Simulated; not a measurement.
# BSe: one candidate of a structure search, part 2 of 3

Aim: relax a trial structure of BSe and see where it ends.

DFT PBE, scalar-relativistic, plane waves, PAW.

## 4. Full relaxation

The end of the coarse run is made exact in the group found at a tolerance of 0.06 Å and reduced to its primitive cell.

input.yaml reads:

```yaml
crystal:
  lattice:
    - [3.8878899994, 0.0, 0.0]
    - [0.0, 3.8878899994, 0.0]
    - [0.0, 0.0, 5.4015713543]
  atoms:
    - { symbol: B, position: [0.5, 0.5, 0.0] }
    - { symbol: B, position: [0.0, 0.0, 0.0] }
    - { symbol: Se, position: [0.5, 0.0, 0.1822098967] }
    - { symbol: Se, position: [0.0, 0.5, 0.8177901033] }
basis:
  ecutwfc: 420
kpoints:
  mp_grid: { grid: [12, 12, 10] }
hamiltonian:
  xc: pbe
scf:
  occupations: { method: gaussian, width: 0.1 }
output:
  forces: true
  stress: true
  eigenvalues: true
  write_density: true
  write_potential: true
  elf: true
  volumetric_format: npy
relax:
  adjacent_minimum: "off"
  f_tol: 0.01
  max_steps: 80
  cell: { stress_tol: 0.05 }
```

The run is started by

```bash
$ dft run input.yaml --threads 1 --pin off --max-ram 2560MiB --backend cpu --events-out ev --progress --plain --runs-dir out
```

Log:

```text
Warning: RAYON_NUM_THREADS=1 ignored (pool sized by the plan → 1); use --threads N
Engine: dft, aarch64-unknown-linux-gnu
Pseudopotentials: kind: paw
Pseudopotential: B, paw, valence charge 3, recommended cutoff 420 eV (normal), B.paw
Pseudopotential: Se, paw, valence charge 16, recommended cutoff 420 eV (normal), Se.paw
Functional definition: PBE
  parameter kappa = 0.804
  parameter beta = 0.06672455060314922
  exchange = pbe_x(kappa = kappa, mu = beta*pi^2/3)
  correlation = pbe_c(beta = beta)
Crystal: 4 atoms, lattice volume = 81.648 Å³
Basis set: ecut = 420 eV, 1603 PW (Γ), exchange–correlation on 54×54×80 points (8 copies of the dense FFT grid, shifted against one another)
Bands: 23, of which v1, the nominal top of the filled ones, is band 19 counted from 1 (18 counted from 0)
Symmetry: 16 space group operations
Space group: P4/nmm (ITA 129), of the structure as read, at distance tolerance 4.3e-5 Å
k-points: 168 of 1440
Non-local potential: B, projectors of the file, l = 0: 2, l = 1: 2, l = 2: 1
Non-local potential: Se, projectors of the file, l = 0: 2, l = 1: 2, l = 2: 3, l = 3: 1
PAW form: soft (Blöchl's): semilocal exchange-correlation on the pseudo side does not see the compensation charge
PAW one-centre angular grid: B, 110 points (default); XC on 64 Gauss nodes
PAW one-centre angular grid: Se, 590 points (default); XC on 64 Gauss nodes
Initial density: superposition of atomic densities (neutral atoms: chi_scale 0, normalization atom), corrected by the library's trained network
Initial wavefunctions: pseudopotential atomic-orbital guess
Functional: x = pbe(κ = 0.804, μ = 0.2195149727645171), c = pbe(β = 0.06672455060314922)
SCF iter   1: F=—  HF=-11247.168099 eV  |F-HF|=—  |Δ(HF+E_count)|=         —  Δρ=7.72e-3  dr2=4.11e-2  ethr=1.77e-3  ⟨swp⟩=5.7  Hψ=16510  notcnv=0
preconditioner: auto → Resta (q_TF=auto, 2.402 Å⁻¹)  ε∞=4.2  [insulator: Δε(μ)=0.171 eV  Ē_g=9.805 eV  σ=0.100 eV  W_gap=0.69  n_scr=20 (ndim 8)  ℏωp=17.4 eV  f_vac=0.218  D(μ)=0.45/eV (n_scr^D=0)  ε∞_Penn≈4.2]
SCF iter   2: F=—  HF=-11247.163870 eV  |F-HF|=—  |Δ(HF+E_count)|=   4.23e-3  Δρ=4.40e-3  dr2=1.26e-2  ethr=1.08e-4  ⟨swp⟩=1.0  Hψ=5218  notcnv=0
SCF iter   3: F=—  HF=-11247.164794 eV  |F-HF|=—  |Δ(HF+E_count)|=   9.23e-4  Δρ=7.04e-4  dr2=8.58e-4  ethr=3.33e-5  ⟨swp⟩=2.1  Hψ=6126  notcnv=0
SCF iter   4: F=—  HF=-11247.164848 eV  |F-HF|=—  |Δ(HF+E_count)|=   5.40e-5  Δρ=3.04e-4  dr2=1.25e-4  ethr=2.26e-6  ⟨swp⟩=2.0  Hψ=7013  notcnv=0
SCF iter   5: F=—  HF=-11247.164985 eV  |F-HF|=—  |Δ(HF+E_count)|=   1.37e-4  Δρ=1.03e-4  dr2=1.15e-5  ethr=3.29e-7  ⟨swp⟩=2.0  Hψ=5259  notcnv=0
SCF iter   6: F=—  HF=-11247.165006 eV  |F-HF|=—  |Δ(HF+E_count)|=   2.15e-5  Δρ=2.68e-5  dr2=6.66e-7  ethr=3.03e-8  ⟨swp⟩=2.6  Hψ=6535  notcnv=0
SCF iter   7: F=-11247.165008 eV  HF=-11247.165008 eV  |F-HF|=5.09e-8  |Δ(HF+E_count)|=   1.76e-6  Δρ=5.69e-6  dr2=2.46e-8  ethr=2.63e-10  ⟨swp⟩=11.4  Hψ=29294  notcnv=0
SCF 1 converged in 7 iterations: F = -11247.165008 eV  dr2 = 2.46e-8
  Residual-converged pass: ⟨swp⟩=1.0  Hψ=4538  notcnv=0  max |occ|·‖R‖ = 7.1e-9 eV (tolerance 1.0e-8 eV)  dr2=2.46e-8  dr2_onsite=2.51e-9  max |Δocc| = 1.4e-11
relax step   1: F+E_penalty+E_count = -11247.16500792 eV  Δ(F+E_penalty+E_count) = +0.000e0 eV  max|allowed force component| = 5.584e-2 eV/Å  Δτ_max = 0.0000 Å  P = +0.164 GPa  Ω = 81.648 Å³  (7 SCF iters, dr2 threshold 1.00e-7 eV, accepted)
Crystal: 4 atoms, lattice volume = 81.857 Å³
Basis set: ecut = 420 eV, 1619 PW (Γ), exchange–correlation on 54×54×80 points (8 copies of the dense FFT grid, shifted against one another)
Initial density: handed on by an earlier stage of this run
Initial wavefunctions: those handed on with the density
iter 1 solved again at ethr=1.26e-7 eV; its pass at ethr=3.10e-3 eV (dr2=4.80e-5 eV) is discarded
SCF iter   1: F=—  HF=-11247.165805 eV  |F-HF|=—  |Δ(HF+E_count)|=         —  Δρ=3.33e-4  dr2=4.15e-5  ethr=1.26e-7  ⟨swp⟩=3.0  Hψ=22460  notcnv=0
preconditioner: auto → Resta (q_TF=auto, 2.401 Å⁻¹)  ε∞=4.2  [insulator: Δε(μ)=0.207 eV  Ē_g=9.780 eV  σ=0.100 eV  W_gap=0.82  n_scr=20 (ndim 8)  ℏωp=17.4 eV  f_vac=0.215  D(μ)=0.46/eV (n_scr^D=0)  ε∞_Penn≈4.2]
SCF iter   2: F=—  HF=-11247.165813 eV  |F-HF|=—  |Δ(HF+E_count)|=   7.33e-6  Δρ=1.90e-4  dr2=1.38e-5  ethr=1.09e-7  ⟨swp⟩=1.0  Hψ=3864  notcnv=0
SCF iter   3: F=—  HF=-11247.165819 eV  |F-HF|=—  |Δ(HF+E_count)|=   6.30e-6  Δρ=2.26e-5  dr2=4.53e-7  ethr=3.62e-8  ⟨swp⟩=2.4  Hψ=5155  notcnv=0
SCF iter   4: F=-11247.165819 eV  HF=-11247.165819 eV  |F-HF|=5.79e-8  |Δ(HF+E_count)|=   2.81e-8  Δρ=8.51e-6  dr2=4.06e-8  ethr=1.05e-9  ⟨swp⟩=9.3  Hψ=33195  notcnv=0
SCF 2 converged in 4 iterations: F = -11247.165819 eV  dr2 = 4.06e-8
relax step   2: F+E_penalty+E_count = -11247.16581888 eV  Δ(F+E_penalty+E_count) = -8.110e-4 eV  max|allowed force component| = 1.712e-2 eV/Å  Δτ_max = 0.0033 Å  P = +0.106 GPa  Ω = 81.857 Å³  energy of the carried Pulay correction = -6.661e-5 eV  (4 SCF iters, dr2 threshold 4.00e-7 eV, accepted)
Crystal: 4 atoms, lattice volume = 82.551 Å³
Basis set: ecut = 420 eV, 1643 PW (Γ), exchange–correlation on 54×54×80 points (8 copies of the dense FFT grid, shifted against one another)
iter 1 solved again at ethr=1.38e-6 eV; its pass at ethr=3.10e-3 eV (dr2=5.23e-4 eV) is discarded
SCF iter   1: F=—  HF=-11247.166421 eV  |F-HF|=—  |Δ(HF+E_count)|=         —  Δρ=5.99e-4  dr2=4.35e-4  ethr=1.38e-6  ⟨swp⟩=2.6  Hψ=21637  notcnv=0
preconditioner: auto → Resta (q_TF=auto, 2.397 Å⁻¹)  ε∞=4.1  [insulator: Δε(μ)=0.213 eV  Ē_g=9.776 eV  σ=0.100 eV  W_gap=0.84  n_scr=20 (ndim 8)  ℏωp=17.3 eV  f_vac=0.223  D(μ)=0.45/eV (n_scr^D=0)  ε∞_Penn≈4.1]
SCF iter   2: F=—  HF=-11247.166343 eV  |F-HF|=—  |Δ(HF+E_count)|=   7.75e-5  Δρ=3.00e-4  dr2=8.45e-5  ethr=1.14e-6  ⟨swp⟩=2.0  Hψ=4900  notcnv=0
SCF iter   3: F=—  HF=-11247.166339 eV  |F-HF|=—  |Δ(HF+E_count)|=   3.92e-6  Δρ=8.75e-5  dr2=8.18e-6  ethr=2.22e-7  ⟨swp⟩=2.0  Hψ=4948  notcnv=0
SCF iter   4: F=—  HF=-11247.166343 eV  |F-HF|=—  |Δ(HF+E_count)|=   3.46e-6  Δρ=2.43e-5  dr2=9.94e-7  ethr=2.15e-8  ⟨swp⟩=2.0  Hψ=7004  notcnv=0
SCF iter   5: F=—  HF=-11247.166343 eV  |F-HF|=—  |Δ(HF+E_count)|=   5.57e-7  Δρ=1.14e-5  dr2=1.17e-7  ethr=2.62e-9  ⟨swp⟩=2.0  Hψ=7048  notcnv=0
SCF iter   6: F=-11247.166344 eV  HF=-11247.166344 eV  |F-HF|=1.48e-8  |Δ(HF+E_count)|=   2.62e-7  Δρ=2.46e-6  dr2=5.50e-9  ethr=1.25e-10  ⟨swp⟩=9.3  Hψ=25892  notcnv=0
SCF 3 converged in 6 iterations: F = -11247.166344 eV  dr2 = 5.50e-9
relax step   3: F+E_penalty+E_count = -11247.16634370 eV  Δ(F+E_penalty+E_count) = -5.248e-4 eV  max|allowed force component| = 2.490e-2 eV/Å  Δτ_max = 0.0072 Å  P = +0.034 GPa  Ω = 82.551 Å³  energy of the carried Pulay correction = -2.869e-4 eV  (6 SCF iters, dr2 threshold 4.77e-8 eV, accepted)
[... 12 lines left out ...]
relax step   4: F+E_penalty+E_count = -11247.16708969 eV  Δ(F+E_penalty+E_count) = -7.460e-4 eV  max|allowed force component| = 6.991e-4 eV/Å  Δτ_max = 0.0331 Å  P = -0.012 GPa  Ω = 85.337 Å³  energy of the carried Pulay correction = -1.153e-3 eV  (7 SCF iters, dr2 threshold 3.87e-8 eV, accepted)
[... 13 lines left out ...]
relax step   5: F+E_penalty+E_count = -11247.16699291 eV  Δ(F+E_penalty+E_count) = +9.678e-5 eV  max|allowed force component| = 1.820e-3 eV/Å  Δτ_max = 0.0054 Å  P = +0.006 GPa  Ω = 85.818 Å³  energy of the carried Pulay correction = -1.300e-3 eV  (8 SCF iters, accepted)
[... 11 lines left out ...]
relax step   6: F+E_penalty+E_count = -11247.16895392 eV  Δ(F+E_penalty+E_count) = -1.961e-3 eV  max|allowed force component| = 1.327e-3 eV/Å  Δτ_max = 0.0000 Å  P = +0.028 GPa  Ω = 85.818 Å³  stress off target by 6.03e-2 GPa  SCF on the basis re-selected at this cell (its energy is not comparable with the rows above)  (7 SCF iters)
[... 13 lines left out ...]
relax step   7: F+E_penalty+E_count = -11247.16883924 eV  Δ(F+E_penalty+E_count) = +1.147e-4 eV  max|allowed force component| = 5.600e-3 eV/Å  Δτ_max = 0.0134 Å  P = +0.034 GPa  Ω = 87.046 Å³  energy of the carried Pulay correction = -3.926e-4 eV  (7 SCF iters, dr2 threshold 9.10e-9 eV, accepted)
[... 13 lines left out ...]
relax step   8: F+E_penalty+E_count = -11247.16869392 eV  Δ(F+E_penalty+E_count) = +1.453e-4 eV  max|allowed force component| = 2.445e-3 eV/Å  Δτ_max = 0.0054 Å  P = +0.013 GPa  Ω = 87.595 Å³  energy of the carried Pulay correction = -5.738e-4 eV  (8 SCF iters, accepted)
iter 1 solved again at ethr=1.31e-7 eV; its pass at ethr=3.10e-3 eV (dr2=4.99e-5 eV) is discarded
SCF iter   1: F=—  HF=-11247.160872 eV  |F-HF|=—  |Δ(HF+E_count)|=         —  Δρ=4.22e-4  dr2=3.76e-6  ethr=1.31e-7  ⟨swp⟩=3.2  Hψ=27012  notcnv=0
preconditioner: auto → Resta (q_TF=auto, 2.374 Å⁻¹)  ε∞=4.0  [insulator: Δε(μ)=0.233 eV  Ē_g=9.760 eV  σ=0.100 eV  W_gap=0.86  n_scr=20 (ndim 8)  ℏωp=16.8 eV  f_vac=0.262  D(μ)=0.42/eV (n_scr^D=0)  ε∞_Penn≈4.0]
SCF iter   2: F=—  HF=-11247.166691 eV  |F-HF|=—  |Δ(HF+E_count)|=   5.82e-3  Δρ=2.13e-4  dr2=8.78e-7  ethr=9.89e-9  ⟨swp⟩=3.0  Hψ=6331  notcnv=0
SCF iter   3: F=—  HF=-11247.169304 eV  |F-HF|=—  |Δ(HF+E_count)|=   2.61e-3  Δρ=2.16e-5  dr2=3.29e-8  ethr=2.31e-9  ⟨swp⟩=2.9  Hψ=6050  notcnv=0
SCF iter   4: F=—  HF=-11247.169331 eV  |F-HF|=—  |Δ(HF+E_count)|=   2.68e-5  Δρ=2.15e-6  dr2=3.02e-9  ethr=8.66e-11  ⟨swp⟩=3.4  Hψ=8567  notcnv=0
SCF iter   5: F=—  HF=-11247.169331 eV  |F-HF|=—  |Δ(HF+E_count)|=   1.23e-7  Δρ=7.45e-7  dr2=5.88e-10  ethr=7.94e-12  ⟨swp⟩=2.0  Hψ=7075  notcnv=0
SCF iter   6: F=—  HF=-11247.169331 eV  |F-HF|=—  |Δ(HF+E_count)|=   1.03e-8  Δρ=2.06e-7  dr2=4.69e-11  ethr=1.55e-12  ⟨swp⟩=2.2  Hψ=7111  notcnv=0
SCF iter   7: F=-11247.169331 eV  HF=-11247.169331 eV  |F-HF|=9.09e-12  |Δ(HF+E_count)|=  2.06e-10  Δρ=4.48e-8  dr2=1.67e-12  ethr=1.00e-12  ⟨swp⟩=6.1  Hψ=17013  notcnv=0
SCF 9 converged in 7 iterations: F = -11247.169331 eV  dr2 = 1.67e-12
relax step   9: F+E_penalty+E_count = -11247.16933103 eV  Δ(F+E_penalty+E_count) = -6.371e-4 eV  max|allowed force component| = 2.277e-3 eV/Å  Δτ_max = 0.0000 Å  P = +0.016 GPa  Ω = 87.595 Å³  stress off target by 2.18e-2 GPa  SCF on the basis re-selected at this cell (its energy is not comparable with the rows above)  (7 SCF iters)
basis re-selected at this cell: Δ(F+E_penalty+E_count) = -6.371e-4 eV, ΔP = +0.003 GPa vs the last step (what re-selecting the basis moved, of the pressure what is left beyond the Pulay correction that the steps carried, after the strain that the cell walked since its last selection, with what the two solves' SCF thresholds leave and, on support functions, any second-order correction that the steps lacked; it is no measure of the basis error at this ecutwfc). This SCF's stress stands 2.18e-2 GPa from its target on what of the cell is left free (relax.cell.stress_tol is 5.00e-2 GPa) and its largest allowed force component is 2.28e-3 eV/Å (relax.f_tol is 1.00e-2 eV/Å): within both
SCF converged after 7 iterations
Free energy (F): -11247.169331 eV
Harris-Foulkes:  -11247.169331 eV  (|F-HF|=9.09e-12)
Internal energy: -11247.167252 eV  (E = F + TS)
E sigma→0 (E₀):  -11247.168291 eV
Entropy (-TS):   -0.002079 eV (-0.520 meV/atom)
Fermi energy:    6.134439 eV
--- Per-component energies (eV) ---
  E_band       = -882.096366
  E_kinetic    = 321.051542
  E_local      = -6255.960999  (includes V_loc(G=0)·N_el)
  E_nonlocal   = -1160.423380
  E_hartree    = 3026.292175
  E_xc         = -268.884109
  E_vxc        = -267.723039  (∫ρ·V_xc dr)
  E_paw        = -3981.999152  (= ΣΔE_a)
  E_vpaw       = 428.376365  (= ΣTr[D̂ρ^β])
  E_aug_tail   = -0.001182  (compensation charges beyond the density's cutoff)
  E_ewald      = -2927.242148
  E_smearing   = -0.002079  (= −TS)
  E_closure    = 0.000000  (closes the sum)
  Σ components = -11247.169331   (vs F -11247.169331, Δ=0.00e0)
--- Forces (eV/Å), atoms counted from 1 ---
  atom   1  B     -0.00000000     0.00000000    -0.00000000
  atom   2  B      0.00000000     0.00000000     0.00000000
  atom   3  Se     0.00000000     0.00000000     0.00227721
  atom   4  Se     0.00000000     0.00000000    -0.00227721
  max |Σ_I F_I| component: 1.63e-19 eV/Å
--- Stress (GPa, compression-positive) ---
        0.013461      -0.000000      -0.000000
       -0.000000       0.013461       0.000000
       -0.000000       0.000000       0.021837
  P = ⅓ Tr σ = 0.0163 GPa (0.163 kbar)
--- Band table (eV; the first three rows and the last of 168) ---
  k-point 0: bands = ["-43.0791", "-43.0780", "-43.0772", "-43.0767", "-43.0102", "-43.0102", "-43.0080", "-43.0080", "-42.9822", "-42.9812", "-10.6305", "-7.8989", "-0.8082", "-0.8082", "0.1786", "1.8126", "3.0308", "3.0645", "3.0645", "6.5139", "6.5207", "7.2184", "10.1882"]
  k-point 1: bands = ["-43.0791", "-43.0780", "-43.0772", "-43.0767", "-43.0102", "-43.0102", "-43.0080", "-43.0080", "-42.9822", "-42.9812", "-10.6281", "-7.9052", "-0.8066", "-0.8066", "0.2096", "1.8139", "2.9747", "3.0594", "3.0594", "6.4788", "6.5067", "7.3555", "10.1584"]
  k-point 2: bands = ["-43.0791", "-43.0780", "-43.0772", "-43.0767", "-43.0102", "-43.0102", "-43.0080", "-43.0080", "-42.9822", "-42.9812", "-10.6217", "-7.9216", "-0.8025", "-0.8025", "0.2953", "1.8171", "2.8256", "3.0461", "3.0461", "6.4276", "6.4877", "7.6620", "10.0919"]
  k-point 167: bands = ["-43.0784", "-43.0784", "-43.0765", "-43.0765", "-43.0105", "-43.0105", "-43.0078", "-43.0078", "-42.9814", "-42.9814", "-8.5752", "-8.5752", "-3.6055", "-3.6055", "0.9650", "0.9650", "1.2052", "1.2052", "9.3502", "9.3502", "10.0857", "10.0857", "10.3881"]
--- Relaxed structure (7 steps of the walk, 7 accepted, 2 SCFs on fresh bases) ---
  F+E_penalty+E_count = -11247.16933103 eV   max|allowed force component| = 2.277e-3 eV/Å   (the final SCF, on the basis selected at the relaxed cell)
  cell:  # Å, volume = 87.5952 Å³
    - [3.8820603131626368, 4.854348673747949e-35, 0.0]
    - [5.3937207486088335e-36, 3.8820603131626368, 0.0]
    - [0.0, 0.0, 5.8124036637503735]
  atoms:
    - { symbol: B, position: [0.49999999999999994, 0.49999999999999994, 7.130998807797183e-34] }
    - { symbol: B, position: [6.167891776895796e-36, -8.514109433205178e-36, 1.4261997615594369e-34] }
    - { symbol: Se, position: [0.49999999999999994, 6.966089536258785e-36, 0.17087466818541452] }
    - { symbol: Se, position: [-6.119516155116222e-36, 0.49999999999999994, 0.8291253318145858] }
```

It took 2.6 min on 1 thread of Arm Neoverse V2, shared host; peak memory 0.54 GiB.

Relaxation path:

| step | E - E(step 1) (eV/cell) | largest force component (eV/Å) | pressure (GPa) | volume (Å³) |
| --- | --- | --- | --- | --- |
| 1 | 0.0000 | 0.0558 | 0.16 | 81.65 |
| 2 | -0.0008 | 0.0171 | 0.11 | 81.86 |
| 3 | -0.0013 | 0.0249 | 0.03 | 82.55 |
| 4 | -0.0021 | 0.0007 | -0.01 | 85.34 |
| 5 | -0.0020 | 0.0018 | 0.01 | 85.82 |
| 6 | -0.0039 | 0.0013 | 0.03 | 85.82 |
| 7 | -0.0038 | 0.0056 | 0.03 | 87.05 |
| 8 | -0.0037 | 0.0024 | 0.01 | 87.60 |
| 9 | -0.0043 | 0.0023 | 0.02 | 87.60 |

Step 1 is the start. Steps 6, 9 each repeat the geometry before them on a plane-wave basis chosen anew, so the energy can jump there without any move.

|  | before | after | change |
| --- | --- | --- | --- |
| a (Å) | 3.888 | 3.882 | -0.1 % |
| b (Å) | 3.888 | 3.882 | -0.1 % |
| c (Å) | 5.402 | 5.812 | +7.6 % |
| volume (Å³/atom) | 20.41 | 21.90 | +7.3 % |
| shortest distance (Å) | 2.179 | 2.180 | +0.1 % |
| space group (0.01 Å) | P4/nmm | P4/nmm | same |

The run keeps the 16 symmetry operations of the start, so it could not have lowered the symmetry.

Density in a lattice plane of the grid's cell (edges 3.88 and 5.81 Å, at 0.000 of the third edge), which holds B and Se.

Values in e/Å³, 12 rows by 8 columns:
```
 0.59  0.45  0.20  0.13  0.13  0.13  0.20  0.45
 0.27  0.19  0.08  0.04  0.03  0.04  0.08  0.19
 0.08  0.06  0.03  0.01  0.01  0.01  0.03  0.06
 0.03  0.02  0.01  0.01  0.01  0.01  0.01  0.02
 0.01  0.01  0.01  0.01  0.01  0.01  0.01  0.01
 0.00  0.01  0.01  0.02  0.02  0.02  0.01  0.01
 0.01  0.02  0.04  0.10  0.14  0.10  0.04  0.02
 0.03  0.05  0.16  0.45  0.68  0.45  0.16  0.05
 0.08  0.14  0.41  2.38  9.20  2.38  0.41  0.14
 0.27  0.33  0.66  7.80 45.16  7.80  0.66  0.33
 0.59  0.63  0.66  1.94  6.72  1.94  0.66  0.63
 0.26  0.62  0.43  0.44  0.52  0.44  0.43  0.62
```
Columns run along the first of these edges and rows up along the second, over one cell in 8 and 12 even steps from the bottom left corner. Atoms in the plane (fractional): B at (0.00, 0.00), Se at (0.50, 0.17).

ELF in the same plane.

Values, 12 rows by 8 columns:
```
0.43 0.56 0.38 0.27 0.37 0.27 0.38 0.56
0.67 0.52 0.17 0.05 0.05 0.05 0.17 0.52
0.24 0.17 0.05 0.01 0.01 0.01 0.05 0.17
0.04 0.03 0.01 0.00 0.00 0.00 0.01 0.03
0.01 0.01 0.00 0.01 0.01 0.01 0.00 0.01
0.00 0.01 0.03 0.25 0.43 0.25 0.03 0.01
0.01 0.07 0.48 0.81 0.88 0.81 0.48 0.07
0.04 0.20 0.72 0.88 0.91 0.88 0.72 0.20
0.24 0.38 0.72 0.79 0.66 0.79 0.72 0.38
0.67 0.69 0.74 0.52 0.10 0.52 0.74 0.69
0.43 0.80 0.79 0.70 0.51 0.70 0.79 0.80
0.02 0.45 0.69 0.64 0.68 0.64 0.69 0.45
```
Columns run along the first of these edges and rows up along the second, over one cell in 8 and 12 even steps from the bottom left corner. Atoms in the plane (fractional): B at (0.00, 0.00), Se at (0.50, 0.17).

Both are smooth fields of the valence electrons: close to the nuclei they are not physical.

Maxima of ELF outside the ion cores: 0.91 beside Se, off the lines to its neighbours, 0.9 Å from Se; 0.85 on the B–Se line, 0.7 Å from B; 0.71 in the shell around Se, 0.8 Å from Se.

(Continued in part 3 of 3.)
